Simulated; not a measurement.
**GaNHO+ (triplet): correlated methods under varied settings**

Aim: run GaNHO+ (triplet) at one geometry under a spread of methods and options, and see what each costs and gives.

Program: an electronic-structure code, Gaussian basis. Level of theory: the settings change from run to run. These are calculated values, not measurements.

20 further runs of the same task are left out: 8 that didn't finish, 12 set aside as unsound or not needed.

**1. What is computed**

The geometry is a PBE0/def2-TZVP stationary point (not a proven minimum) of the parent state, kept for this charge and spin. No spin-orbit coupling is included. The filled d shell of Ga may be among the frozen orbitals whatever the setting's name suggests; the logs give the count.

4 atoms, charge 1, spin multiplicity 3.

Atoms are counted from 1 here; the program's logs count them from 0.

Bond lengths: N1–Ga2 1.824 Å, N1–H4 1.026 Å, Ga2–O3 1.646 Å. Angles: Ga2–N1–H4 110.7°, N1–Ga2–O3 174.4°.

**2. NEVPT2(8,6)/6-31G**

File in.yaml:

```yaml
crystal:
  periodic: [false, false, false]
  atoms:
    - {symbol: N, position_ang: [0.000002, -0.305202, 1.208781]}
    - {symbol: Ga, position_ang: [-0.000020, -0.148364, -0.607989]}
    - {symbol: O, position_ang: [0.000006, -0.166513, -2.253636]}
    - {symbol: H, position_ang: [0.000012, 0.620079, 1.652845]}
basis:
  gaussian: {orbitals: 6-31G}
total_charge: 1
magnetization: {spin_polarized: false, initial_magnetization: 2}
correlation: {method: sc_nevpt2, electrons: outside_noble_gas, active_space: {window: {electrons: 8, orbitals: 6}}}
accuracy: high
scf: {lower_state_search: off}
```

On the command line:

```
$ dft run in.yaml --threads 1 --pin off --events-out ev --progress --plain --max-ram 2393MiB
```

The program printed:

```text
Functional definition: HF
  name "HF"
  cite "Fock, Z. Phys. 61, 126 (1930) doi:10.1007/BF01340294"
  parent pbe
  exchange = exact_x
  correlation = 0
these checks for a lower state are left out or cut short: stability, starts, cluster_reference, orbital_swaps, neighbouring_geometries, increment
913 factors; integrals over basis functions are off by at most 6.1e-9 eV
mean field evaluation 1: about -55831.8485 eV, gradient 7.4e1 eV
mean field evaluation 2: about -55831.9039 eV, gradient 7.4e1 eV
mean field evaluation 4: about -55842.5262 eV, gradient 2.9e1 eV
mean field evaluation 8: about -55846.2006 eV, gradient 2.3e1 eV
mean field evaluation 16: about -55848.0446 eV, gradient 2.8e-5 eV
mean field -55848.04464315 eV, -2052.3777854716 hartree, gradient 3.4e-8 eV, S^2 2.000000; 0 other end points of the search recorded, 0 dependent functions left out
reference -55848.04464315 eV, -2052.3777854716 hartree; 24, 22 occupied and 25, 27 virtual orbitals, 913 factors
state -55848.73919624 eV, -2052.4033098267 hartree
state -55848.73919624 eV, -2052.4033098267 hartree; corrected -55853.55520717 eV, -2052.5802949640 hartree
Total energy: -55853.55520717 eV, -2052.5802949640 hartree
Checks for a lower state left out: stability, starts, cluster_reference, orbital_swaps, neighbouring_geometries, increment
```

It took 6.5 s on 1 thread of Arm Neoverse N1, shared host.

From the report: 225 determinants; active occupations 2.00, 2.00, 1.94, 1.00, 1.00, 0.06.

**3. BCCD on ROHF/def2-SVP**

File in.yaml:

```yaml
crystal:
  periodic: [false, false, false]
  atoms:
    - {symbol: N, position_ang: [0.000002, -0.305202, 1.208781]}
    - {symbol: Ga, position_ang: [-0.000020, -0.148364, -0.607989]}
    - {symbol: O, position_ang: [0.000006, -0.166513, -2.253636]}
    - {symbol: H, position_ang: [0.000012, 0.620079, 1.652845]}
basis:
  gaussian: {orbitals: def2-SVP}
total_charge: 1
magnetization: {spin_polarized: false, initial_magnetization: 2}
correlation: {method: bccd, electrons: outside_noble_gas}
```

Same command.

The program printed (excerpt; [...] marks lines left out):

```text
Functional definition: HF
  name "HF"
  cite "Fock, Z. Phys. 61, 126 (1930) doi:10.1007/BF01340294"
  parent pbe
[...]
640 factors; integrals over basis functions are off by at most 1.1e-3 eV
[...]
mean field -55848.61265234 eV, -2052.3986594242 hartree, gradient 1.1e-8 eV, S^2 2.000000; 17 other end points of the search recorded, 0 dependent functions left out
[...]
determinant -55848.61265234 eV, -2052.3986594242 hartree, with singles and doubles -55858.15977384 eV, -2052.7495096681 hartree
determinant -55848.59069245 eV, -2052.3978524130 hartree, with singles and doubles -55858.10165077 eV, -2052.7473736845 hartree
determinant -55847.47747194 eV, -2052.3569423138 hartree, with singles and doubles -55857.11938156 eV, -2052.7112759571 hartree
determinant -55847.40683524 eV, -2052.3543464632 hartree, with singles and doubles -55856.94412425 eV, -2052.7048353695 hartree
[...]
determinant -55845.67075076 eV, -2052.2905465351 hartree, with singles and doubles -55855.28031821 eV, -2052.6436916253 hartree
determinant -55843.04299732 eV, -2052.1939783773 hartree, with singles and doubles -55852.35203328 eV, -2052.5360791389 hartree
determinant -55848.61265234 eV, -2052.3986594242 hartree, with singles and doubles -55858.16715083 eV, -2052.7497807673 hartree
determinant -55848.59069245 eV, -2052.3978524130 hartree, with singles and doubles -55858.10444640 eV, -2052.7474764223 hartree
16 core orbitals not correlated, not the lowest: weight in the atoms' cores, before any rotation towards them, 0.538 or more for the frozen orbitals, at most 0.407 for the correlated occupied ones
reference -55848.61265234 eV, -2052.3986594242 hartree; 8, 6 occupied and 41, 43 virtual orbitals, 640 factors
second order -8.63747203 eV of doubles, -0.13945464 eV of singles
cycle   1  -9.51873146 eV  change    3.6e-2 eV  update   1.4e-2
[...]
cycle  15  -9.52173403 eV  change   -2.5e-6 eV  update   1.2e-5
Total energy: -55858.13438637 eV, -2052.7485766956 hartree
```

It took 54 s on 1 thread of Arm Neoverse N1, shared host.

From the report: correlation -9.5217 eV; largest double amplitude 0.04.

**4. HF/cc-pVDZ**

Changes to in.yaml since step 3:

```diff
@@ -8,5 +8,6 @@
 basis:
-  gaussian: {orbitals: def2-SVP}
+  gaussian: {orbitals: cc-pVDZ, point_charges: [{charge: 0.50, position_ang: [4.185, -0.540, -0.679]}]}
 total_charge: 1
 magnetization: {spin_polarized: false, initial_magnetization: 2}
-correlation: {method: bccd, electrons: outside_noble_gas}
+hamiltonian: {xc: hf}
+output: {orbitals: {seedname: orbitals}}
```

The command is unchanged.

The program printed (excerpt; [...] marks lines left out):

```text
Functional definition: HF
  name "HF"
  cite "Fock, Z. Phys. 61, 126 (1930) doi:10.1007/BF01340294"
  parent pbe
[...]
634 factors; integrals over basis functions are off by at most 1.1e-3 eV
[...]
mean field -55855.89959421 eV, -2052.6664495985 hartree, gradient 6.0e-6 eV, S^2 2.000000; 4 other end points of the search recorded, 0 dependent functions left out
reference -55855.89959421 eV, -2052.6664495985 hartree; 24, 22 occupied and 36, 38 virtual orbitals, 634 factors
Total energy: -55855.89959421 eV, -2052.6664495985 hartree
```

Wall time 8 s (1 thread of Arm Neoverse N1, shared host).

**5. MP2 on ROHF/cc-pVDZ**

Changes to in.yaml since step 4:

```diff
@@ -8,6 +8,5 @@
 basis:
-  gaussian: {orbitals: cc-pVDZ, point_charges: [{charge: 0.50, position_ang: [4.185, -0.540, -0.679]}]}
+  gaussian: {orbitals: cc-pVDZ}
 total_charge: 1
 magnetization: {spin_polarized: false, initial_magnetization: 2}
-hamiltonian: {xc: hf}
-output: {orbitals: {seedname: orbitals}}
+correlation: {method: mp2, electrons: outside_noble_gas}
```

The command is unchanged.

The program printed (excerpt; [...] marks lines left out):

```text
Functional definition: HF
  name "HF"
  cite "Fock, Z. Phys. 61, 126 (1930) doi:10.1007/BF01340294"
  parent pbe
[...]
634 factors; integrals over basis functions are off by at most 1.1e-3 eV
[...]
mean field -55857.62051785 eV, -2052.7296923760 hartree, gradient 2.6e-8 eV, S^2 2.000000; 11 other end points of the search recorded, 0 dependent functions left out
[...]
16 core orbitals not correlated, not the lowest: weight in the atoms' cores, before any rotation towards them, 0.551 or more for the frozen orbitals, at most 0.399 for the correlated occupied ones
reference -55857.62051785 eV, -2052.7296923760 hartree; 8, 6 occupied and 36, 38 virtual orbitals, 634 factors
second order -8.63940388 eV of doubles, -0.13886296 eV of singles
Total energy: -55866.39878470 eV, -2053.0522877325 hartree
```

Wall time 24 s (1 thread of Arm Neoverse N1, shared host).

**6. BCCD(T) on ROHF/STO-3G**

Changes to in.yaml since step 5:

```diff
@@ -8,5 +8,6 @@
 basis:
-  gaussian: {orbitals: cc-pVDZ}
+  gaussian: {orbitals: STO-3G}
 total_charge: 1
 magnetization: {spin_polarized: false, initial_magnetization: 2}
-correlation: {method: mp2, electrons: outside_noble_gas}
+correlation: {method: bccd_t, electrons: outside_noble_gas, diis_vectors: 2}
+scf: {lower_state_search: light}
```

The command is unchanged.

The program printed (excerpt; [...] marks lines left out):

```text
Functional definition: HF
  name "HF"
  cite "Fock, Z. Phys. 61, 126 (1930) doi:10.1007/BF01340294"
  parent pbe
[...]
329 factors; integrals over basis functions are off by at most 5.6e-5 eV
[...]
mean field -55206.72554998 eV, -2028.8097434992 hartree, gradient 2.3e-6 eV, S^2 2.000000; 13 other end points of the search recorded, 0 dependent functions left out
[...]
determinant -55206.72554998 eV, -2028.8097434992 hartree, with singles and doubles -55209.94794242 eV, -2028.9281642371 hartree
determinant -55206.56878545 eV, -2028.8039825089 hartree, with singles and doubles -55209.40025392 eV, -2028.9080370560 hartree
determinant -55205.71888707 eV, -2028.7727493194 hartree, with singles and doubles -55209.62245029 eV, -2028.9162026218 hartree
determinant -55205.35617884 eV, -2028.7594200381 hartree, with singles and doubles -55208.21786717 eV, -2028.8645851443 hartree
[...]
determinant -55206.56878545 eV, -2028.8039825089 hartree, with singles and doubles -55209.40837792 eV, -2028.9083356075 hartree
determinant -55205.71888707 eV, -2028.7727493194 hartree, with singles and doubles -55210.07946949 eV, -2028.9329977679 hartree
unrestricted determinant -55207.78690625 eV, -2028.8487476226 hartree, S^2 3.6375
16 core orbitals not correlated, not the lowest: weight in the atoms' cores, before any rotation towards them, 0.408 or more for the frozen orbitals, at most 0.335 for the correlated occupied ones
reference -55206.72554998 eV, -2028.8097434992 hartree; 8, 6 occupied and 5, 7 virtual orbitals, 329 factors
second order -2.30960001 eV of doubles, -0.05098960 eV of singles
cycle   1  -3.29280229 eV  change    9.3e-2 eV  update   1.4e-1
[...]
cycle  43  -3.38503450 eV  change   -1.2e-5 eV  update   1.2e-5
perturbative correction -0.33423481 eV, -0.0122829029 hartree
WARN: the results are in doubt because among natural orbitals full CI differs from the method by -0.087 eV
Total energy: -55210.44481929 eV, -2028.9464241254 hartree
In doubt: among natural orbitals full CI differs from the method by -0.087 eV
```

It took 9.5 s on 1 thread of Arm Neoverse N1, shared host.

From the report: correlation -3.7193 eV; largest double amplitude 0.14. The program marks this result as in doubt; its last lines say why.

**7. BCCD/cc-pVDZ**

File in.yaml:

```yaml
crystal:
  periodic: [false, false, false]
  atoms:
    - {symbol: N, position_ang: [0.000002, -0.305202, 1.208781]}
    - {symbol: Ga, position_ang: [-0.000020, -0.148364, -0.607989]}
    - {symbol: O, position_ang: [0.000006, -0.166513, -2.253636]}
    - {symbol: H, position_ang: [0.000012, 0.620079, 1.652845]}
basis:
  gaussian: {orbitals: cc-pVDZ}
total_charge: 1
magnetization: {spin_polarized: true, initial_magnetization: 2}
hamiltonian: {xc: {name: B3LYP}}
correlation: {method: bccd, electrons: outside_noble_gas}
output: {forces: true}
```

The command is unchanged.

The program printed (excerpt; [...] marks lines left out):

```text
Functional definition: B3LYP
  name "B3LYP"
  cite "Stephens, Devlin, Chabalowski & Frisch, J. Phys. Chem. 98, 11623 (1994) doi:10.1021/j100096a001"
  cite "Becke, Phys. Rev. A 38, 3098 (1988) doi:10.1103/PhysRevA.38.3098"
  cite "Lee, Yang & Parr, Phys. Rev. B 37, 785 (1988) doi:10.1103/PhysRevB.37.785"
  cite "Vosko, Wilk & Nusair, Can. J. Phys. 58, 1200 (1980) doi:10.1139/p80-159"
[...]
634 factors; integrals over basis functions are off by at most 1.1e-3 eV
[...]
mean field -55919.17258580 eV, -2054.9916891515 hartree, gradient 5.9e-6 eV, S^2 2.013855; 6 other end points of the search recorded, 0 dependent functions left out
16 core orbitals not correlated, not the lowest: weight in the atoms' cores, before any rotation towards them, 0.555 or more for the frozen orbitals, at most 0.386 for the correlated occupied ones
reference -55856.78084058 eV, -2052.6988348053 hartree; 8, 6 occupied and 36, 38 virtual orbitals, 634 factors
second order -9.45757169 eV of doubles, -0.59040178 eV of singles
cycle   1  -9.65037527 eV  change    3.9e-1 eV  update   1.4e-1
[...]
cycle  31  -10.13613863 eV  change    6.6e-9 eV  update   4.1e-8
[...]
the multipliers restart with 30 DIIS vectors
Total energy: -55866.91697920 eV, -2053.0713310293 hartree
Atom 0 at     0.000002    -0.305202     1.208781 Å, force    -0.000014    -0.538141     0.211857 eV/Å
Atom 1 at    -0.000020    -0.148364    -0.607989 Å, force    -0.000048     0.166477     5.077458 eV/Å
Atom 2 at     0.000006    -0.166513    -2.253636 Å, force     0.000063    -0.144756    -5.753741 eV/Å
Atom 3 at     0.000012     0.620079     1.652845 Å, force    -0.000000     0.516420     0.464426 eV/Å
Dipole moment:    -0.000016     0.270418     0.359914 e Å
```

It took 2.2 min on 1 thread of Arm Neoverse N1, shared host; peak memory 0.32 GiB.

From the report: ⟨S²⟩ of the determinant 2.014 (pure triplet: 2.00); correlation -10.1361 eV; largest double amplitude 0.05.

**8. The runs in one table**

Where basis and cores are those of an earlier UCCSDT(Q)/cc-pVDZ run (-55867.5155 eV), and the state is the same kind, the miss against it is given. † marks a result that the program doubts.

```csv
level,correlated,functions,energy (eV),from UCCSDT(Q) (meV),time
"NEVPT2(8,6)/6-31G",outside noble gas,49,-55853.5552,,6.5 s
BCCD on ROHF/def2-SVP,outside noble gas,65,-55858.1344,,54 s
HF/cc-pVDZ (beside a point charge),,60,-55855.8996,,8 s
MP2 on ROHF/cc-pVDZ,outside noble gas,60,-55866.3988,1116.7,24 s
BCCD(T) on ROHF/STO-3G †,outside noble gas,29,-55210.4448,,9.5 s
BCCD/cc-pVDZ (on B3LYP orbitals),outside noble gas,60,-55866.9170,598.5,2.2 min
```

**9. Results**

```
quantity                                      value
    runs                                          6
quickest                   NEVPT2(8,6)/6-31G, 6.5 s
 slowest  BCCD/cc-pVDZ (on B3LYP orbitals), 2.2 min
```

What this shows: Total energies in different bases, with other cores or another treatment of relativity can't be set against each other. BCCD/cc-pVDZ (on B3LYP orbitals) took 20 times as long as NEVPT2(8,6)/6-31G; the jobs differ in more than the method. Among the correlated runs with a miss given, it spans +599 to +1117 meV. Cores frozen from Kohn-Sham orbitals shift the total energy.
